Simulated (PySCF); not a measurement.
# KRb: basis, grid and Hamiltonian

Which parts of the numerical set-up matter for KRb? Each run edits the base script.

The runs use PySCF 2.14.0; method and basis as typed in the scripts.

5 further runs of the same task are left out: 2 for a known fault of the program, 3 that didn't finish.

### Step 1. Where the work starts

KRb: 2 atoms, charge 0, spin multiplicity 1.

No contacts short enough for the rule that draws bonds.

### Step 2. Base script

Input file input.py:

```python
from pyscf import gto, dft

mol = gto.M(
    atom='K 0 0 0; Rb 0 0 4.205',
    basis='lanl2dz',
    ecp={'K': 'lanl2dz', 'Rb': 'lanl2dz'},
    charge=0,
    spin=0,
    verbose=4,
)
mf = dft.RKS(mol, xc='lda,vwn')
mf.kernel()
mf.mulliken_pop()
mf.dip_moment()
print('orbital energies (hartree):', mf.mo_energy[..., max(0, mol.nelec[1]-3):mol.nelec[0]+3].round(4))
```

On the command line:

```console
OMP_NUM_THREADS=1 python input.py
```

Its log is not repeated here.

In short: E(SCF) = -51.787576 Eh, 10 cycles, μ = 0.19 D.

The bond length is a typed value, not an optimised one.

### Step 3. Def2-svpd

Run 1 changes basis set: lanl2dz → def2-svpd. The core potential changes with it: totals don't compare.

input.py: that of step 2 with these lines changed.

```diff
@@ -4,4 +4,4 @@
     atom='K 0 0 0; Rb 0 0 4.205',
-    basis='lanl2dz',
-    ecp={'K': 'lanl2dz', 'Rb': 'lanl2dz'},
+    basis='def2-svpd',
+    ecp={'Rb': 'def2-svpd'},
     charge=0,
```

On the command line:

```console
OMP_NUM_THREADS=1 python input.py
```

The program printed:

```text
PySCF version 2.14.0

[INPUT] verbose = 4
[INPUT] num. atoms = 2
[INPUT] num. electrons = 28
[INPUT] charge = 0
[INPUT] spin (= nelec alpha-beta = 2S) = 0
[INPUT] symmetry False subgroup None
[INPUT] Mole.unit = angstrom
[INPUT] Symbol           X                Y                Z      unit          X                Y                Z       unit  Magmom
[INPUT]  1 K      0.000000000000   0.000000000000   0.000000000000 AA    0.000000000000   0.000000000000   0.000000000000 Bohr   0.0
[INPUT]  2 Rb     0.000000000000   0.000000000000   4.205000000000 AA    0.000000000000   0.000000000000   7.946298353796 Bohr   0.0

nuclear repulsion = 21.5194537615505
number of shells = 22
number of NR pGTOs = 92
number of NR cGTOs = 54
basis = def2-svpd
ecp = {'Rb': 'def2-svpd'}

******** <class 'pyscf.dft.rks.RKS'> ********
method = RKS
initial guess = minao
damping factor = 0
level_shift factor = 0
DIIS = <class 'pyscf.scf.diis.CDIIS'>
diis_start_cycle = 1
diis_space = 8
diis_damp = 0
SCF conv_tol = 1e-09
SCF conv_tol_grad = None
SCF max_cycles = 50
direct_scf = True
direct_scf_tol = 1e-13
XC library pyscf.dft.libxc version 7.0.0
    S. Lehtola, C. Steigemann, M. J.T. Oliveira, and M. A.L. Marques.,  SoftwareX 7, 1–5 (2018)
XC functionals = lda,vwn
    P. A. M. Dirac.,  Math. Proc. Cambridge Philos. Soc. 26, 376 (1930)
    F. Bloch.,  Z. Phys. 57, 545 (1929)
    S. H. Vosko, L. Wilk, and M. Nusair.,  Can. J. Phys. 58, 1200 (1980)
radial grids:
    Treutler-Ahlrichs [JCP 102, 346 (1995); DOI:10.1063/1.469408] (M4) radial grids

becke partition: Becke, JCP 88, 2547 (1988); DOI:10.1063/1.454033
pruning grids: <function nwchem_prune>
grids dens level: 3
symmetrized grids: False
atomic radii adjust function: <function treutler_atomic_radii_adjust>
small_rho_cutoff = 0
Set gradient conv threshold to 3.16228e-05
Initial guess from minao.
tot grids = 41952
init E= -619.284459974246
  HOMO = -0.216285015701001  LUMO = -0.151853042264648  gap/eV = 1.75328
cycle= 1 E= -622.02399736492  delta_E= -2.74  |g|= 0.357  |ddm|= 2.95
  HOMO = -0.0973496773838107  LUMO = -0.0375871082376493  gap/eV = 1.62622
cycle= 2 E= -621.983671760728  delta_E= 0.0403  |g|= 0.371  |ddm|= 4.73
  HOMO = -0.0956407705580702  LUMO = -0.0535796217635252  gap/eV = 1.14454
cycle= 3 E= -622.101607228245  delta_E= -0.118  |g|= 0.0906  |ddm|=  3.7
  HOMO = -0.0930561969489538  LUMO = -0.0581550753285249  gap/eV = 0.94971
cycle= 4 E= -622.110491030946  delta_E= -0.00888  |g|= 0.0309  |ddm|= 1.16
  HOMO = -0.0939616257381424  LUMO = -0.0622432785178191  gap/eV = 0.86310
cycle= 5 E= -622.110257302455  delta_E= 0.000234  |g|= 0.0367  |ddm|= 0.79
  HOMO = -0.0963654650731236  LUMO = -0.0643034293255695  gap/eV = 0.87245
cycle= 6 E= -622.11253623767  delta_E= -0.00228  |g|= 0.00316  |ddm|= 0.376
  HOMO = -0.0974943007067779  LUMO = -0.0653913300765687  gap/eV = 0.87357
cycle= 7 E= -622.112540055412  delta_E= -3.82e-06  |g|= 0.000935  |ddm|= 0.0202
  HOMO = -0.0976408418025585  LUMO = -0.0655212696855187  gap/eV = 0.87402
cycle= 8 E= -622.11254129622  delta_E= -1.24e-06  |g|= 0.000103  |ddm|= 0.0112
  HOMO = -0.0976548243620208  LUMO = -0.0655453991060675  gap/eV = 0.87374
cycle= 9 E= -622.112541322721  delta_E= -2.65e-08  |g|= 6.84e-05  |ddm|= 0.00216
  HOMO = -0.0976567392112031  LUMO = -0.0655460279035651  gap/eV = 0.87378
cycle= 10 E= -622.112541332361  delta_E= -9.64e-09  |g|= 9e-06  |ddm|= 0.000777
  HOMO = -0.0976563181064733  LUMO = -0.0655455900133255  gap/eV = 0.87378
cycle= 11 E= -622.112541332524  delta_E= -1.63e-10  |g|= 9.7e-07  |ddm|= 0.000106
  HOMO = -0.0976562918800923  LUMO = -0.0655456890101256  gap/eV = 0.87377
Extra cycle  E= -622.112541332515  delta_E= 8.3e-12  |g|= 2.5e-06  |ddm|= 4.17e-05
converged SCF energy = -622.112541332515
 ** Mulliken pop  **
pop of  0 K 1s            1.99996
pop of  0 K 2s            1.99941
pop of  0 K 3s            1.99637
pop of  0 K 4s            1.07445
pop of  0 K 5s           -0.10988
pop of  0 K 2px           1.99918
pop of  0 K 2py           1.99918
pop of  0 K 2pz           1.99903
pop of  0 K 3px           1.99326
pop of  0 K 3py           1.99326
pop of  0 K 3pz           1.99277
pop of  0 K 4px           0.00862
pop of  0 K 4py           0.00862
pop of  0 K 4pz           0.04791
pop of  0 K 5px          -0.00115
pop of  0 K 5py          -0.00115
pop of  0 K 5pz          -0.01571
pop of  0 K 3dxy          0.00000
pop of  0 K 3dyz          0.00004
pop of  0 K 3dz^2         0.00044
pop of  0 K 3dxz          0.00004
pop of  0 K 3dx2-y2       0.00000
pop of  0 K 4dxy          0.00000
pop of  0 K 4dyz          0.00005
pop of  0 K 4dz^2         0.00582
pop of  0 K 4dxz          0.00005
pop of  0 K 4dx2-y2       0.00000
pop of  1 Rb 4s           0.56241
pop of  1 Rb 5s           0.76508
pop of  1 Rb 6s           0.67414
pop of  1 Rb 7s           0.82013
pop of  1 Rb 8s           0.16253
pop of  1 Rb 4px          1.69103
pop of  1 Rb 4py          1.69103
pop of  1 Rb 4pz          1.69063
pop of  1 Rb 5px          0.30680
pop of  1 Rb 5py          0.30680
pop of  1 Rb 5pz          0.30449
pop of  1 Rb 6px          0.00221
pop of  1 Rb 6py          0.00221
pop of  1 Rb 6pz          0.01723
pop of  1 Rb 7px         -0.00004
pop of  1 Rb 7py         -0.00004
pop of  1 Rb 7pz          0.00562
pop of  1 Rb 4dxy         0.00000
pop of  1 Rb 4dyz         0.00006
pop of  1 Rb 4dz^2        0.00201
pop of  1 Rb 4dxz         0.00006
pop of  1 Rb 4dx2-y2      0.00000
pop of  1 Rb 5dxy         0.00000
pop of  1 Rb 5dyz        -0.00005
pop of  1 Rb 5dz^2        0.00518
pop of  1 Rb 5dxz        -0.00005
pop of  1 Rb 5dx2-y2      0.00000
 ** Mulliken atomic charges  **
charge of    0K =      0.00945
charge of    1Rb =     -0.00945
Dipole moment(X, Y, Z, Debye):  0.00000, -0.00000,  0.31564
orbital energies (hartree): [-0.5787 -0.5779 -0.0977 -0.0655 -0.0359 -0.0359]
```

Wall time 2.6 s (1 thread of Arm Neoverse N1, shared host).

This run: E(SCF) = -622.112541 Eh, 11 cycles, μ = 0.32 D.

### Step 4. Ano-rcc-vdzp (core potential off, X2C on)

Run 2 changes basis set: lanl2dz → ano-rcc-vdzp; core potential: on → off; spin-free X2C: off → on. The core potential changes with it: totals don't compare.

Input file input.py:

```python
from pyscf import gto, dft

mol = gto.M(
    atom='K 0 0 0; Rb 0 0 4.205',
    basis='ano-rcc-vdzp',
    charge=0,
    spin=0,
    verbose=4,
)
mf = dft.RKS(mol, xc='lda,vwn')
mf = mf.sfx2c1e()
mf.kernel()
mf.analyze()
print('orbital energies (hartree):', mf.mo_energy[..., max(0, mol.nelec[1]-3):mol.nelec[0]+3].round(4))
```

On the command line:

```console
OMP_NUM_THREADS=1 python input.py
```

The program printed:

```text
PySCF version 2.14.0

[INPUT] verbose = 4
[INPUT] num. atoms = 2
[INPUT] num. electrons = 56
[INPUT] charge = 0
[INPUT] spin (= nelec alpha-beta = 2S) = 0
[INPUT] symmetry False subgroup None
[INPUT] Mole.unit = angstrom
[INPUT] Symbol           X                Y                Z      unit          X                Y                Z       unit  Magmom
[INPUT]  1 K      0.000000000000   0.000000000000   0.000000000000 AA    0.000000000000   0.000000000000   0.000000000000 Bohr   0.0
[INPUT]  2 Rb     0.000000000000   0.000000000000   4.205000000000 AA    0.000000000000   0.000000000000   7.946298353796 Bohr   0.0

nuclear repulsion = 88.4688654641522
number of shells = 6
number of NR pGTOs = 229
number of NR cGTOs = 53
basis = ano-rcc-vdzp
ecp = {}

******** <class 'pyscf.x2c.sfx2c1e.sfX2C1eRKS'> ********
method = sfX2C1eRKS
initial guess = minao
damping factor = 0
level_shift factor = 0
DIIS = <class 'pyscf.scf.diis.CDIIS'>
diis_start_cycle = 1
diis_space = 8
diis_damp = 0
SCF conv_tol = 1e-09
SCF conv_tol_grad = None
SCF max_cycles = 50
direct_scf = True
direct_scf_tol = 1e-13
XC library pyscf.dft.libxc version 7.0.0
    S. Lehtola, C. Steigemann, M. J.T. Oliveira, and M. A.L. Marques.,  SoftwareX 7, 1–5 (2018)
XC functionals = lda,vwn
    P. A. M. Dirac.,  Math. Proc. Cambridge Philos. Soc. 26, 376 (1930)
    F. Bloch.,  Z. Phys. 57, 545 (1929)
    S. H. Vosko, L. Wilk, and M. Nusair.,  Can. J. Phys. 58, 1200 (1980)
radial grids:
    Treutler-Ahlrichs [JCP 102, 346 (1995); DOI:10.1063/1.469408] (M4) radial grids

becke partition: Becke, JCP 88, 2547 (1988); DOI:10.1063/1.454033
pruning grids: <function nwchem_prune>
grids dens level: 3
symmetrized grids: False
atomic radii adjust function: <function treutler_atomic_radii_adjust>
small_rho_cutoff = 0

******** <class 'pyscf.x2c.sfx2c1e.SpinFreeX2CHelper'> ********
approx = 1e
xuncontract = 1
Set gradient conv threshold to 3.16228e-05
Initial guess from minao.
tot grids = 41952
init E= -3577.40300663159
  HOMO = -0.11619365404069  LUMO = -0.07727852024431  gap/eV = 1.05893
cycle= 1 E= -3577.41219189017  delta_E= -0.00919  |g|= 0.0953  |ddm|= 1.13
  HOMO = -0.0928301970285638  LUMO = -0.0637492130323962  gap/eV = 0.79133
cycle= 2 E= -3577.41129451694  delta_E= 0.000897  |g|= 0.0984  |ddm|= 0.409
  HOMO = -0.0994332837717169  LUMO = -0.0661730457696286  gap/eV = 0.90506
cycle= 3 E= -3577.41400547808  delta_E= -0.00271  |g|= 0.0223  |ddm|= 0.364
  HOMO = -0.0997563504173223  LUMO = -0.0666420895144642  gap/eV = 0.90108
cycle= 4 E= -3577.41377190938  delta_E= 0.000234  |g|= 0.0245  |ddm|= 0.344
  HOMO = -0.0997951158848589  LUMO = -0.0668574205300536  gap/eV = 0.89628
cycle= 5 E= -3577.41473239553  delta_E= -0.00096  |g|= 0.00133  |ddm|= 0.173
  HOMO = -0.0997832361064762  LUMO = -0.0669423112129591  gap/eV = 0.89365
cycle= 6 E= -3577.41473631021  delta_E= -3.91e-06  |g|= 0.00029  |ddm|= 0.0151
  HOMO = -0.0998171658589294  LUMO = -0.0669860696471487  gap/eV = 0.89338
cycle= 7 E= -3577.41473651899  delta_E= -2.09e-07  |g|= 8.3e-05  |ddm|= 0.0033
  HOMO = -0.0998334145924884  LUMO = -0.0670005486780946  gap/eV = 0.89343
cycle= 8 E= -3577.4147365261  delta_E= -7.11e-09  |g|= 1.79e-05  |ddm|= 0.000524
  HOMO = -0.0998382019655106  LUMO = -0.0670042339767961  gap/eV = 0.89346
cycle= 9 E= -3577.4147365262  delta_E= -9.96e-11  |g|= 4.4e-06  |ddm|= 8.04e-05
  HOMO = -0.0998375750238993  LUMO = -0.0670041307092103  gap/eV = 0.89344
Extra cycle  E= -3577.41473652608  delta_E= 1.2e-10  |g|= 9.41e-06  |ddm|= 9.61e-05
converged SCF energy = -3577.41473652608
**** SCF Summaries ****
Total Energy =                       -3577.414736526082834
Nuclear Repulsion Energy =              88.468865464152202
One-electron Energy =                -5135.800644874863792
Two-electron Energy =                 1469.917042884628700
Two-electron Coulomb Energy =         1599.351394117560858
DFT Exchange-Correlation Energy =     -129.434351232932045
HOMO-LUMO gap [eV] =                     0.893443527613178
**** MO energy ****
MO #1   energy= -550.8353054314    occ= 2
MO #2   energy= -128.944289012777  occ= 2
MO #3   energy= -73.6291294239587  occ= 2
MO #4   energy= -65.3527342637553  occ= 2
MO #5   energy= -65.3526944996375  occ= 2
MO #6   energy= -65.352694499623   occ= 2
MO #7   energy= -12.9244415522766  occ= 2
MO #8   energy= -10.8955213800619  occ= 2
MO #9   energy= -10.273848701223   occ= 2
MO #10  energy= -10.2737916086832  occ= 2
MO #11  energy= -10.2737916086664  occ= 2
MO #12  energy= -8.23837896891182  occ= 2
MO #13  energy= -8.23822561994461  occ= 2
MO #14  energy= -8.2382256199298   occ= 2
MO #15  energy= -3.82328789953554  occ= 2
MO #16  energy= -3.82325231041205  occ= 2
MO #17  energy= -3.82325231039874  occ= 2
MO #18  energy= -3.82314987695916  occ= 2
MO #19  energy= -3.82314907597901  occ= 2
MO #20  energy= -1.27916827871717  occ= 2
MO #21  energy= -1.16611257691393  occ= 2
MO #22  energy= -0.679151267408189 occ= 2
MO #23  energy= -0.678631010514814 occ= 2
MO #24  energy= -0.67863101050316  occ= 2
MO #25  energy= -0.581713299931498 occ= 2
MO #26  energy= -0.581539756969194 occ= 2
MO #27  energy= -0.581539756941794 occ= 2
MO #28  energy= -0.0998375750238993 occ= 2
MO #29  energy= -0.0670041307092103 occ= 0
MO #30  energy= -0.0383427829939801 occ= 0
MO #31  energy= -0.0383427829736042 occ= 0
MO #32  energy= -0.0262759828209229 occ= 0
MO #33  energy= -0.0114413506974297 occ= 0
MO #34  energy= -0.0114413506771365 occ= 0
MO #35  energy= 0.0131066135207177 occ= 0
MO #36  energy= 0.263724604330319  occ= 0
MO #37  energy= 0.317451008176727  occ= 0
MO #38  energy= 0.31823989960021   occ= 0
MO #39  energy= 0.318239899614373  occ= 0
MO #40  energy= 0.318324830769725  occ= 0
MO #41  energy= 0.318325136339195  occ= 0
MO #42  energy= 0.321336839525174  occ= 0
MO #43  energy= 0.321338698228329  occ= 0
MO #44  energy= 0.322627436227955  occ= 0
MO #45  energy= 0.322627436254729  occ= 0
MO #46  energy= 0.329954538109722  occ= 0
MO #47  energy= 0.580267765793047  occ= 0
MO #48  energy= 0.593349786916023  occ= 0
MO #49  energy= 0.593349786934103  occ= 0
MO #50  energy= 0.620250990732724  occ= 0
MO #51  energy= 0.772930717102461  occ= 0
MO #52  energy= 0.772930717109619  occ= 0
MO #53  energy= 0.81573618574474   occ= 0
 ** Mulliken pop on meta-lowdin orthogonal AOs  **
 ** Mulliken pop  **
pop of  0 K 1s            2.00000
pop of  0 K 2s            1.99983
pop of  0 K 3s            1.99972
pop of  0 K 4s            0.99569
pop of  0 K 5s            0.00297
pop of  0 K 2px           1.99993
pop of  0 K 2py           1.99993
pop of  0 K 2pz           1.99993
pop of  0 K 3px           1.99974
pop of  0 K 3py           1.99974
pop of  0 K 3pz           1.99968
pop of  0 K 4px           0.00018
pop of  0 K 4py           0.00018
pop of  0 K 4pz           0.00898
pop of  0 K 5px           0.00013
pop of  0 K 5py           0.00013
pop of  0 K 5pz           0.00018
pop of  0 K 3dxy          0.00000
pop of  0 K 3dyz          0.00002
pop of  0 K 3dz^2         0.00015
pop of  0 K 3dxz          0.00002
pop of  0 K 3dx2-y2       0.00000
pop of  1 Rb 1s           2.00000
pop of  1 Rb 2s           2.00000
pop of  1 Rb 3s           1.99994
pop of  1 Rb 4s           1.99952
pop of  1 Rb 5s           0.98336
pop of  1 Rb 6s           0.00567
pop of  1 Rb 2px          2.00000
pop of  1 Rb 2py          2.00000
pop of  1 Rb 2pz          2.00000
pop of  1 Rb 3px          1.99992
pop of  1 Rb 3py          1.99992
pop of  1 Rb 3pz          1.99992
pop of  1 Rb 4px          1.99976
pop of  1 Rb 4py          1.99976
pop of  1 Rb 4pz          1.99967
pop of  1 Rb 5px          0.00017
pop of  1 Rb 5py          0.00017
pop of  1 Rb 5pz          0.00418
pop of  1 Rb 6px          0.00012
pop of  1 Rb 6py          0.00012
pop of  1 Rb 6pz          0.00023
pop of  1 Rb 3dxy         1.99987
pop of  1 Rb 3dyz         1.99987
pop of  1 Rb 3dz^2        1.99987
pop of  1 Rb 3dxz         1.99987
pop of  1 Rb 3dx2-y2      1.99987
pop of  1 Rb 4dxy         0.00013
pop of  1 Rb 4dyz         0.00016
pop of  1 Rb 4dz^2        0.00051
pop of  1 Rb 4dxz         0.00016
pop of  1 Rb 4dx2-y2      0.00013
 ** Mulliken atomic charges  **
charge of    0K =     -0.00714
charge of    1Rb =      0.00714
Dipole moment(X, Y, Z, Debye):  0.00000,  0.00000,  0.36602
orbital energies (hartree): [-0.5815 -0.5815 -0.0998 -0.067  -0.0383 -0.0383]
```

Run time: 9.1 s. Hardware: 1 thread of Arm Neoverse N1, shared host.

Result: E(SCF) = -3577.414737 Eh, 9 cycles, μ = 0.37 D.

### Step 5. Integration grid (50, 194)

Run 3 changes integration grid: default → (50, 194).

input.py: that of step 2 with these lines changed.

```diff
@@ -11,2 +11,3 @@
 mf = dft.RKS(mol, xc='lda,vwn')
+mf.grids.atom_grid = (50, 194)
 mf.kernel()
```

On the command line:

```console
OMP_NUM_THREADS=1 python input.py
```

The program printed:

```text
PySCF version 2.14.0

[INPUT] verbose = 4
[INPUT] num. atoms = 2
[INPUT] num. electrons = 18
[INPUT] charge = 0
[INPUT] spin (= nelec alpha-beta = 2S) = 0
[INPUT] symmetry False subgroup None
[INPUT] Mole.unit = angstrom
[INPUT] Symbol           X                Y                Z      unit          X                Y                Z       unit  Magmom
[INPUT]  1 K      0.000000000000   0.000000000000   0.000000000000 AA    0.000000000000   0.000000000000   0.000000000000 Bohr   0.0
[INPUT]  2 Rb     0.000000000000   0.000000000000   4.205000000000 AA    0.000000000000   0.000000000000   7.946298353796 Bohr   0.0

nuclear repulsion = 10.1934254659976
number of shells = 10
number of NR pGTOs = 43
number of NR cGTOs = 24
basis = lanl2dz
ecp = {'K': 'lanl2dz', 'Rb': 'lanl2dz'}

******** <class 'pyscf.dft.rks.RKS'> ********
method = RKS
initial guess = minao
damping factor = 0
level_shift factor = 0
DIIS = <class 'pyscf.scf.diis.CDIIS'>
diis_start_cycle = 1
diis_space = 8
diis_damp = 0
SCF conv_tol = 1e-09
SCF conv_tol_grad = None
SCF max_cycles = 50
direct_scf = True
direct_scf_tol = 1e-13
XC library pyscf.dft.libxc version 7.0.0
    S. Lehtola, C. Steigemann, M. J.T. Oliveira, and M. A.L. Marques.,  SoftwareX 7, 1–5 (2018)
XC functionals = lda,vwn
    P. A. M. Dirac.,  Math. Proc. Cambridge Philos. Soc. 26, 376 (1930)
    F. Bloch.,  Z. Phys. 57, 545 (1929)
    S. H. Vosko, L. Wilk, and M. Nusair.,  Can. J. Phys. 58, 1200 (1980)
radial grids:
    Treutler-Ahlrichs [JCP 102, 346 (1995); DOI:10.1063/1.469408] (M4) radial grids

becke partition: Becke, JCP 88, 2547 (1988); DOI:10.1063/1.454033
pruning grids: <function nwchem_prune>
grids dens level: 3
symmetrized grids: False
atomic radii adjust function: <function treutler_atomic_radii_adjust>
User specified grid scheme (50, 194)
small_rho_cutoff = 0
Set gradient conv threshold to 3.16228e-05
Initial guess from minao.
tot grids = 12224
init E= -52.1377592519519
  HOMO = -0.0768786210803486  LUMO = -0.0367098312259531  gap/eV = 1.09305
cycle= 1 E= -51.7301037302675  delta_E= 0.408  |g|= 0.268  |ddm|= 1.67
  HOMO = -0.130602111755434  LUMO = -0.0731157782102969  gap/eV = 1.56428
cycle= 2 E= -51.7299492045472  delta_E= 0.000155  |g|= 0.136  |ddm|= 2.92
  HOMO = -0.108821218238965  LUMO = -0.0601446757417172  gap/eV = 1.32456
cycle= 3 E= -51.7647604585988  delta_E= -0.0348  |g|= 0.0826  |ddm|= 2.78
  HOMO = -0.0984733367413833  LUMO = -0.0598374217985089  gap/eV = 1.05134
cycle= 4 E= -51.786168113133  delta_E= -0.0214  |g|= 0.0207  |ddm|= 0.976
  HOMO = -0.0939055317063615  LUMO = -0.0623659462128703  gap/eV = 0.85824
cycle= 5 E= -51.7875209028632  delta_E= -0.00135  |g|= 0.00525  |ddm|= 0.243
  HOMO = -0.0987479242224893  LUMO = -0.0668042773520405  gap/eV = 0.86923
cycle= 6 E= -51.7875980640624  delta_E= -7.72e-05  |g|= 0.000618  |ddm|= 0.0549
  HOMO = -0.0990363851285232  LUMO = -0.0671243343883376  gap/eV = 0.86837
cycle= 7 E= -51.7875992579971  delta_E= -1.19e-06  |g|= 0.000264  |ddm|= 0.00942
  HOMO = -0.0991056852176511  LUMO = -0.0672138763101267  gap/eV = 0.86782
cycle= 8 E= -51.7875994922896  delta_E= -2.34e-07  |g|= 2.68e-05  |ddm|= 0.00239
  HOMO = -0.0991042272552447  LUMO = -0.0672104948483718  gap/eV = 0.86787
cycle= 9 E= -51.7875994942773  delta_E= -1.99e-09  |g|= 3.56e-06  |ddm|= 0.000222
  HOMO = -0.0991040902435611  LUMO = -0.0672103220615394  gap/eV = 0.86787
cycle= 10 E= -51.7875994943114  delta_E= -3.41e-11  |g|= 4.65e-07  |ddm|= 3.08e-05
  HOMO = -0.0991040829298491  LUMO = -0.0672103110776641  gap/eV = 0.86787
Extra cycle  E= -51.7875994943079  delta_E= 3.51e-12  |g|= 1.16e-06  |ddm|= 1.62e-05
converged SCF energy = -51.7875994943079
 ** Mulliken pop  **
pop of  0 K 3s            2.01112
pop of  0 K 4s            0.31480
pop of  0 K 5s            0.78102
pop of  0 K 3px           1.97922
pop of  0 K 3py           1.97922
pop of  0 K 3pz           1.97834
pop of  0 K 4px           0.02455
pop of  0 K 4py           0.02455
pop of  0 K 4pz           0.06498
pop of  0 K 5px          -0.00383
pop of  0 K 5py          -0.00383
pop of  0 K 5pz           0.02053
pop of  1 Rb 4s           2.00236
pop of  1 Rb 5s           0.66437
pop of  1 Rb 6s           0.17755
pop of  1 Rb 4px          1.98883
pop of  1 Rb 4py          1.98883
pop of  1 Rb 4pz          1.98835
pop of  1 Rb 5px          0.01450
pop of  1 Rb 5py          0.01450
pop of  1 Rb 5pz          0.03100
pop of  1 Rb 6px         -0.00327
pop of  1 Rb 6py         -0.00327
pop of  1 Rb 6pz         -0.03442
 ** Mulliken atomic charges  **
charge of    0K =     -0.17066
charge of    1Rb =      0.17066
Dipole moment(X, Y, Z, Debye): -0.00000,  0.00000,  0.18523
orbital energies (hartree): [-0.5672 -0.5672 -0.0991 -0.0672 -0.0374 -0.0374]
```

It took 1.4 s on 1 thread of Arm Neoverse N1, shared host.

Outcome: E(SCF) = -51.787599 Eh (-0.0006 eV from the base), 10 cycles, μ = 0.19 D.

[end of part 1 of 2]
